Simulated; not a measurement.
The system is LiRh.

```
CELL_PARAMETERS angstrom
2.65230 0.00000 0.00000
-1.32615 2.29696 0.00000
0.00000 0.00000 4.32660
ATOMIC_POSITIONS crystal
Rh 0.65216 0.33641 0.00320
Li 0.00851 0.98338 0.48016
```

The cell comes from a database or a generator and needn't be the stable form of this composition.

The cell isn't the ideal one: atoms moved at random, drawn with an rms of 0.05 Å.

- Program: an electronic-structure code
- Task: relaxation of the atoms
- Functional: revPBE
- Dispersion: D4
- Potentials or basis: all-electron LAPW, relativistic spinors
- Basis error allowed: 0.002 eV/atom
- k mesh: 8 × 8 × 4
- Occupations: fermi-dirac, width 0.01 eV
- Spin: spin-orbit coupling, no magnetisation
- Hubbard terms: Rh d U = 2 eV

At the start: volume 13.18 Å³/atom.

**Question.** Where does the relaxation end?

**Answer.** Over 3 steps the energy falls by 12.2 meV/atom; space group P-6m2 (No. 187, to 0.05 Å).

The path:
| step | energy change (eV) | largest force (eV/Å) |
| --- | --- | --- |
| 1 | 0.0000 | 0.4305 |
| 2 | -0.0230 | 0.0504 |
| 3 | -0.0244 | 0.0027 |

Final structure:
```xyz
2
Lattice="2.6523 0.0000 0.0000 -1.3262 2.2970 0.0000 0.0000 0.0000 4.3266" Properties=species:S:1:pos:R:3 pbc="T T T"
Rh    1.3256    0.7509   -0.0360
Li    0.0026   -0.0164    2.1273
```

Caveat: the k mesh is coarse (spacing up to 0.36 Å⁻¹), so the values aren't converged; U is the effective U less J, on atomic orbitals that reach past the spheres; U without spin polarisation on a metal has little footing; pairwise dispersion overbinds metals, which lowers pressure and volume; the U is typed as a test and isn't derived for this compound.

Time and hardware: the revPBE+D4+U relaxation with spin-orbit coupling behind this (2 atoms in its input) took 8.2 min on one thread of Intel Xeon Platinum 8375C (Ice Lake), with a peak memory of 0.82 GiB. Launch command: `dft run input.yaml --threads 1 --pin off --max-ram 2560MiB --backend cpu --events-out ev --progress --plain --runs-dir out`. The host was shared, and the program was a development build.
